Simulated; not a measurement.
# MgBr2: optical response by level, part 3 of 3

How does MgBr2 absorb light if electrons and holes don't interact? Plan: HSE06 for the gap; optics with PBE on 6×6×4; optics with r2SCAN on 6×6×4; optics with PBE and scissors to the HSE06 gap on 6×6×4; optics with PBE with spin-orbit coupling on 6×6×4.

Plane waves, PAW; no local fields, no excitons. Earlier steps stand in the parts before.

## (6) Optics, PBE with spin-orbit coupling

The COD entry's cell or inner coordinates are ideal or old and differ from later refinements, so a difference from it is no clean test against experiment.

input.yaml reads:

```yaml
crystal:
  lattice:
    - [3.8272281986, 0.0, 0.0]
    - [-1.9136140993, 3.314476846, 0.0]
    - [0.0, 0.0, 6.270468818]
  atoms:
    - { symbol: Mg, position: [0.0, 0.0, 0.0] }
    - { symbol: Br, position: [0.3333333333, 0.6666666667, 0.2391986156] }
    - { symbol: Br, position: [0.6666666667, 0.3333333333, 0.7608013844] }
kpoints:
  mp_grid: { grid: [6, 6, 4] }
hamiltonian:
  xc: pbe
scf:
  occupations: { method: fixed }
  n_extra_bands: 28
magnetization:
  noncollinear: true
  spin_orbit: true
output:
  optics: { e_range: [0, 19], de: 0.05, sigma: 0.1, bands: scf }
```

Run with:

```bash
$ dft run input.yaml --threads 4 --pin off --max-ram 3686MiB --backend cpu --events-out ev --progress --plain --runs-dir out
```

Log:

```text
Warning: RAYON_NUM_THREADS=4 ignored (pool sized by the plan → 4); use --threads N
scf.n_extra_bands = 28 over 24 filled bands (N_el = 24.0): the run solves 52 bands
Engine: dft, x86_64-unknown-linux-gnu
Pseudopotentials: kind: paw_fr
Pseudopotential: Mg, paw_fr, valence charge 10, recommended cutoff 420 eV (normal), Mg.paw#standard-fr
Pseudopotential: Br, paw_fr, valence charge 7, recommended cutoff 420 eV (normal), Br.paw#standard-fr
Functional definition: PBE
  parameter kappa = 0.804
  parameter beta = 0.06672455060314922
  exchange = pbe_x(kappa = kappa, mu = beta*pi^2/3)
  correlation = pbe_c(beta = beta)
non-collinear run that drives no moment, with spin-orbit: no starting moment large enough to seed its density (crystal.atoms[].spin), no starting occupations that ask for one, no magnetisation constraint and no magnetic field, so the semilocal B_xc is pinned to zero
Crystal: 3 atoms, lattice volume = 79.543 Å³
Basis set: ecut = 420 eV, 1545 PW (Γ)
Bands: 52, of which v1, the nominal top of the filled ones, is band 24 counted from 1 (23 counted from 0)
Symmetry: 12 space group operations + 12 with time reversal
Magnetic group: BNS 164.86 (UNI 1316), of the structure as read, at distance tolerance 4.3e-5 Å
k-points: 24 of 144
Projection manifold: j_resolved (fully-relativistic pseudo-atomic orbitals)
Non-local potential: Mg, projectors of the file, l = 0: 3, l = 1: 4, l = 2: 2
Non-local potential: Br, projectors of the file, l = 0: 2, l = 1: 4, l = 2: 4
PAW form: soft (Blöchl's): semilocal exchange-correlation on the pseudo side does not see the compensation charge
PAW one-centre angular grid: Mg, 110 points (default); XC on 96 Gauss nodes
PAW one-centre angular grid: Br, 110 points (default); XC on 64 Gauss nodes
Initial density: superposition of atomic densities (chi_scale 0.1, normalization cell, long waves kept (reshape's long-wave potential 0.16 eV rms))
Initial wavefunctions: pseudopotential atomic-orbital guess
Functional: x = pbe(κ = 0.804, μ = 0.2195149727645171), c = pbe(β = 0.06672455060314922)
SCF iter   1: F=—  HF=-7496.219129 eV  |F-HF|=—  |Δ(HF+E_count)|=         —  Δρ=4.31e-2  dr2=2.62e0  dr2_m=0.00e0 (ungated)  ethr=3.10e-3  |M|=0.00e0 ∫|m|=0.00e0 μB  |m|>n=0.0e0 m-floor=0.0e0 τ_xc=0.0e0  β_m=0.30  ⟨swp⟩=5.4  Hψ=2437  notcnv=0  defer=564
preconditioner: auto → Resta (q_TF=auto, 2.234 Å⁻¹)  ε∞=2.1  [insulator: Δε(μ)=3.617 eV  Ē_g=16.172 eV  n_scr=22 (ndim 8)  ℏωp=16.7 eV  f_vac=0.021  ε∞_Penn≈2.1]
spin=Noncollinear: Resta preconditioning applied to the charge; magnetization (m_x, m_y, m_z) channels mix plain (no charge-response kernel on spin).
SCF iter   2: F=—  HF=-7495.594690 eV  |F-HF|=—  |Δ(HF+E_count)|=   6.24e-1  Δρ=2.64e-2  dr2=7.36e-1  dr2_m=0.00e0 (ungated)  ethr=3.10e-3  |M|=0.00e0 ∫|m|=0.00e0 μB  |m|>n=0.0e0 m-floor=0.0e0 τ_xc=0.0e0  β_m=0.46  ⟨swp⟩=2.0  Hψ=782  notcnv=0  defer=554
SCF iter   3: F=—  HF=-7495.397566 eV  |F-HF|=—  |Δ(HF+E_count)|=   1.97e-1  Δρ=6.95e-3  dr2=3.31e-2  dr2_m=0.00e0 (ungated)  ethr=3.07e-3  |M|=0.00e0 ∫|m|=0.00e0 μB  |m|>n=0.0e0 m-floor=0.0e0 τ_xc=0.0e0  β_m=0.71  ⟨swp⟩=3.0  Hψ=715  notcnv=0  defer=562
SCF iter   4: F=—  HF=-7495.401215 eV  |F-HF|=—  |Δ(HF+E_count)|=   3.65e-3  Δρ=9.38e-4  dr2=1.01e-3  dr2_m=0.00e0 (ungated)  ethr=1.38e-4  |M|=0.00e0 ∫|m|=0.00e0 μB  |m|>n=0.0e0 m-floor=0.0e0 τ_xc=0.0e0  β_m=0.72  ⟨swp⟩=2.4  Hψ=753  notcnv=0  defer=570
SCF iter   5: F=—  HF=-7495.401386 eV  |F-HF|=—  |Δ(HF+E_count)|=   1.71e-4  Δρ=2.53e-4  dr2=4.34e-5  dr2_m=0.00e0 (ungated)  ethr=4.21e-6  |M|=0.00e0 ∫|m|=0.00e0 μB  |m|>n=0.0e0 m-floor=0.0e0 τ_xc=0.0e0  β_m=0.85  ⟨swp⟩=3.0  Hψ=670  notcnv=0  defer=576
SCF iter   6: F=—  HF=-7495.401450 eV  |F-HF|=—  |Δ(HF+E_count)|=   6.45e-5  Δρ=5.03e-5  dr2=2.62e-6  dr2_m=0.00e0 (ungated)  ethr=1.81e-7  |M|=0.00e0 ∫|m|=0.00e0 μB  |m|>n=0.0e0 m-floor=0.0e0 τ_xc=0.0e0  β_m=0.87  ⟨swp⟩=2.0  Hψ=563  notcnv=0  defer=576
SCF iter   7: F=—  HF=-7495.401456 eV  |F-HF|=—  |Δ(HF+E_count)|=   5.52e-6  Δρ=1.01e-5  dr2=5.84e-8  dr2_m=0.00e0 (ungated)  ethr=1.09e-8  |M|=0.00e0 ∫|m|=0.00e0 μB  |m|>n=0.0e0 m-floor=0.0e0 τ_xc=0.0e0  β_m=0.91  ⟨swp⟩=2.0  Hψ=820  notcnv=0  defer=540
SCF iter   8: F=—  HF=-7495.401456 eV  |F-HF|=—  |Δ(HF+E_count)|=   1.81e-7  Δρ=1.83e-6  dr2=7.70e-9  dr2_m=0.00e0 (ungated)  ethr=2.43e-10  |M|=0.00e0 ∫|m|=0.00e0 μB  |m|>n=0.0e0 m-floor=0.0e0 τ_xc=0.0e0  β_m=0.95  ⟨swp⟩=2.0  Hψ=646  notcnv=0  defer=540
SCF iter   9: F=—  HF=-7495.401456 eV  |F-HF|=—  |Δ(HF+E_count)|=   1.19e-8  Δρ=3.68e-7  dr2=1.33e-10  dr2_m=0.00e0 (ungated)  ethr=3.21e-11  |M|=0.00e0 ∫|m|=0.00e0 μB  |m|>n=0.0e0 m-floor=0.0e0 τ_xc=0.0e0  β_m=0.98  ⟨swp⟩=2.1  Hψ=520  notcnv=0  defer=540
SCF iter  10: F=-7495.401456 eV  HF=-7495.401456 eV  |F-HF|=2.73e-12  |Δ(HF+E_count)|=  4.94e-10  Δρ=6.03e-8  dr2=5.85e-12  dr2_m=0.00e0 (ungated)  ethr=1.00e-12  |M|=0.00e0 ∫|m|=0.00e0 μB  |m|>n=0.0e0 m-floor=0.0e0 τ_xc=0.0e0  ⟨swp⟩=15.3  Hψ=4541  notcnv=0
SCF 1 converged in 10 iterations: F = -7495.401456 eV  dr2 = 5.85e-12
Optics k sum: 0 of 24 k-points
[...]
SCF converged after 10 iterations
Magnetization: |M| = 0.0000 μB,  M = (+0.0000, +0.0000, +0.0000) μB
Absolute magnetization: 0.0000 μB (∫|m|)
  site 0: m = (+0.0000, +0.0000, +0.0000) μB, |m| = 0.0000 μB  (R = 1.10 Å)
  site 1: m = (+0.0000, +0.0000, +0.0000) μB, |m| = 0.0000 μB  (R = 1.10 Å)
  site 2: m = (+0.0000, +0.0000, +0.0000) μB, |m| = 0.0000 μB  (R = 1.10 Å)
Free energy (F): -7495.401456 eV
Harris-Foulkes:  -7495.401456 eV  (|F-HF|=2.73e-12)
Internal energy: -7495.401456 eV  (E = F + TS)
E sigma→0 (E₀):  -7495.401456 eV
Fermi energy:    2.902519 eV
--- Per-component energies (eV) ---
  E_band       = -401.449267
  E_kinetic    = 344.605513
  E_local      = -2388.493620  (includes V_loc(G=0)·N_el)
  E_nonlocal   = 236.234791
  E_hartree    = 852.199286
  E_xc         = -559.037457
  E_vxc        = -245.965977  (∫ρ·V_xc dr)
  E_paw        = -4786.952840  (= ΣΔE_a)
  E_vpaw       = -52.228583  (= ΣTr[D̂ρ^β])
  E_aug_tail   = -0.000006  (compensation charges beyond the density's cutoff)
  E_ewald      = -1193.957124
  E_smearing   = -0.000000  (= −TS)
  E_closure    = 0.000000  (closes the sum)
  Σ components = -7495.401456   (vs F -7495.401456, Δ=0.00e0)
--- Band table (eV; the first three rows and the last of 24) ---
  k-point 0: bands = ["-71.5924", "-71.5924", "-38.5385", "-38.5385", "-38.2510", "-38.2510", "-38.2492", "-38.2492", "-11.1219", "-11.1219", "-10.4428", "-10.4428", "-0.6973", "-0.6973", "2.0149", "2.0149", "2.2691", "2.2691", "2.3533", "2.3533", "2.7777", "2.7777", "2.9025", "2.9025", "7.1325", "7.1325", "8.6894", "8.6894", "11.6168", "11.6168", "11.6360", "11.6360", "12.4399", "12.4399", "12.9493", "12.9493", "12.9501", "12.9501", "14.1874", "14.1874", "14.7087", "14.7087", "14.7195", "14.7195", "16.4937", "16.4937", "16.7198", "16.7198", "16.7261", "16.7261", "17.2802", "17.2802"]
  k-point 1: bands = ["-71.5924", "-71.5924", "-38.5385", "-38.5385", "-38.2510", "-38.2510", "-38.2492", "-38.2492", "-11.0651", "-11.0651", "-10.5157", "-10.5157", "-0.3988", "-0.3988", "1.9972", "1.9972", "2.0531", "2.0531", "2.3899", "2.3899", "2.5315", "2.5315", "2.7388", "2.7388", "7.7062", "7.7062", "8.7259", "8.7259", "11.5213", "11.5213", "11.5372", "11.5372", "12.4286", "12.4286", "12.7478", "12.7478", "12.7508", "12.7508", "13.5096", "13.5096", "15.2199", "15.2199", "15.2429", "15.2429", "16.2314", "16.2314", "16.8598", "16.8598", "17.3644", "17.3644", "17.3700", "17.3700"]
  k-point 2: bands = ["-71.5924", "-71.5924", "-38.5385", "-38.5385", "-38.2510", "-38.2510", "-38.2492", "-38.2492", "-10.9881", "-10.9881", "-10.6085", "-10.6085", "0.0657", "0.0657", "1.3903", "1.3903", "2.1009", "2.1009", "2.3796", "2.3796", "2.4375", "2.4375", "2.6890", "2.6890", "8.3257", "8.3257", "8.6961", "8.6961", "11.4442", "11.4442", "11.4577", "11.4577", "12.5681", "12.5681", "12.5700", "12.5700", "12.5777", "12.5777", "12.7436", "12.7436", "15.9211", "15.9211", "15.9577", "15.9577", "16.0423", "16.0423", "16.8426", "16.8426", "18.0517", "18.0517", "18.0591", "18.0591"]
  k-point 23: bands = ["-71.5923", "-71.5923", "-38.5397", "-38.5397", "-38.2514", "-38.2514", "-38.2513", "-38.2513", "-10.3233", "-10.3233", "-10.3231", "-10.3231", "-0.2854", "-0.2854", "-0.0962", "-0.0962", "0.0897", "0.0897", "0.6757", "0.6757", "2.1734", "2.1734", "2.2799", "2.2799", "9.4213", "9.4213", "10.2119", "10.2119", "10.2308", "10.2308", "12.1912", "12.1912", "12.8572", "12.8572", "13.2696", "13.2696", "13.2890", "13.2890", "13.3464", "13.3464", "15.7294", "15.7294", "15.7475", "15.7475", "19.1898", "19.1898", "19.2324", "19.2324", "20.4473", "20.4473", "20.4591", "20.4591"]
```

Run time: 76 s. Hardware: 4 threads of AMD EPYC 9R45 (Zen 5), shared host; peak memory 0.97 GiB.

optics.tsv begins:

```
# eps_inf(xx yy zz) = 3.812312 3.812312 3.674658
# eps_inf_bands = summed_by_request
# eps_inf_summed_bands(xx yy zz) = 3.812312 3.812312 3.674658
# eps2_relative_error = 0.0008
# eps_inf_relative_error = 0.0037
# f_sum_n_eff(xx yy zz) = 14.020079 14.020079 13.952239 of n_electrons = 24.000000
# n_bands = 52
# valid_up_to_ev = 13.807191
# least_direct_gap_ev = 4.229935e0 at k(fractional) = 0.000000 0.000000 0.000000, k_point = 0, channel = 0, bands = 23 24 (counted from 0)
```

The dielectric function from optics.tsv (yy equals xx), one row in 7 (narrow peaks fall between the rows), cut at 13.8 eV, above which the bands summed leave lines out:

```tsv
E (eV)	ε₂ xx	ε₂ zz	ε₁ xx	ε₁ zz
4.05	0.00	0.00	4.96	4.72
4.40	0.16	0.25	5.45	5.10
4.75	0.45	0.44	5.74	5.29
5.10	0.77	0.63	6.08	5.57
5.45	1.05	0.79	6.51	5.98
5.80	1.61	1.47	7.18	6.94
6.15	2.22	2.94	7.81	6.77
6.50	3.89	2.94	9.28	6.24
6.85	8.59	3.46	7.39	6.78
7.20	9.15	5.44	3.33	7.04
7.55	7.36	7.48	2.12	5.67
7.90	5.83	6.69	1.77	4.44
8.25	5.97	7.82	1.48	3.32
8.60	5.24	7.27	1.75	1.27
8.95	6.24	6.43	2.06	2.05
9.30	7.17	7.24	1.04	1.41
9.65	6.91	8.17	-1.12	-0.76
10.00	5.97	7.46	-2.17	-3.37
10.35	4.31	4.00	-2.51	-3.57
10.70	3.24	2.84	-2.38	-2.98
11.05	2.76	2.19	-1.94	-2.14
11.40	2.39	2.02	-1.89	-1.75
11.75	1.97	1.77	-1.38	-1.31
12.10	1.93	1.73	-1.19	-1.09
12.45	1.90	1.75	-1.26	-1.07
12.80	1.56	1.50	-1.33	-0.99
13.15	1.29	1.53	-1.19	-1.01
13.50	1.14	1.15	-1.02	-1.03
```

Tallest peaks of ε₂ in the range shown (mean of the periodic axes): 8.2 at 7.15 eV, 7.4 at 7.55 eV, 7.7 at 9.50 eV.

## (7) Comparison

| level | mesh | least direct gap on the mesh (eV) | ε∞ | tallest peak of ε₂ | time |
| --- | --- | --- | --- | --- | --- |
| PBE | 6×6×4 | 4.36 | 3.88 (xx, yy), 3.75 (zz) | 8.6 at 7.20 eV | 8.2 s |
| r2SCAN | 6×6×4 | 5.20 | 3.51 (xx, yy), 3.41 (zz) | 8.2 at 7.95 eV | 10 s |
| PBE + 1.22 eV scissors | 6×6×4 | 5.59 | 3.52 (xx, yy), 3.41 (zz) | 8.6 at 8.40 eV | 7.8 s |
| PBE with spin-orbit coupling | 6×6×4 | 4.23 | 3.81 (xx, yy), 3.67 (zz) | 8.2 at 7.15 eV (complete to 13.8 eV) | 76 s |

## (8) Summary of results

This closing draws on all 3 parts.

```
                                        quantity                                 value
                                         ε∞, PBE              3.88 (xx, yy), 3.75 (zz)
                                      ε∞, r2SCAN              3.51 (xx, yy), 3.41 (zz)
                      ε∞, PBE + 1.22 eV scissors              3.52 (xx, yy), 3.41 (zz)
                ε∞, PBE with spin-orbit coupling              3.81 (xx, yy), 3.67 (zz)
                         tallest peak of ε₂, PBE                        8.6 at 7.20 eV
                      tallest peak of ε₂, r2SCAN                        8.2 at 7.95 eV
      tallest peak of ε₂, PBE + 1.22 eV scissors                        8.6 at 8.40 eV
tallest peak of ε₂, PBE with spin-orbit coupling  8.2 at 7.15 eV (complete to 13.8 eV)
                                HSE06 direct gap                               5.59 eV
```

**Reading.** From PBE with spin-orbit coupling to PBE + 1.22 eV scissors the direct gap grows from 4.23 to 5.59 eV, and ε∞ goes from 3.77 to 3.48 (mean of the axes); the spin-orbit run sums fewer bands, so its ε∞ isn't like for like. Spin-orbit coupling moves the direct gap by -0.13 eV; ε∞ doesn't compare between these two runs, as the bands summed differ. The response is anisotropic: with PBE ε∞ is 3.88 (xx, yy), 3.75 (zz). Local fields and excitons are left out: both change ε∞, and without excitons the onset lacks its lines.
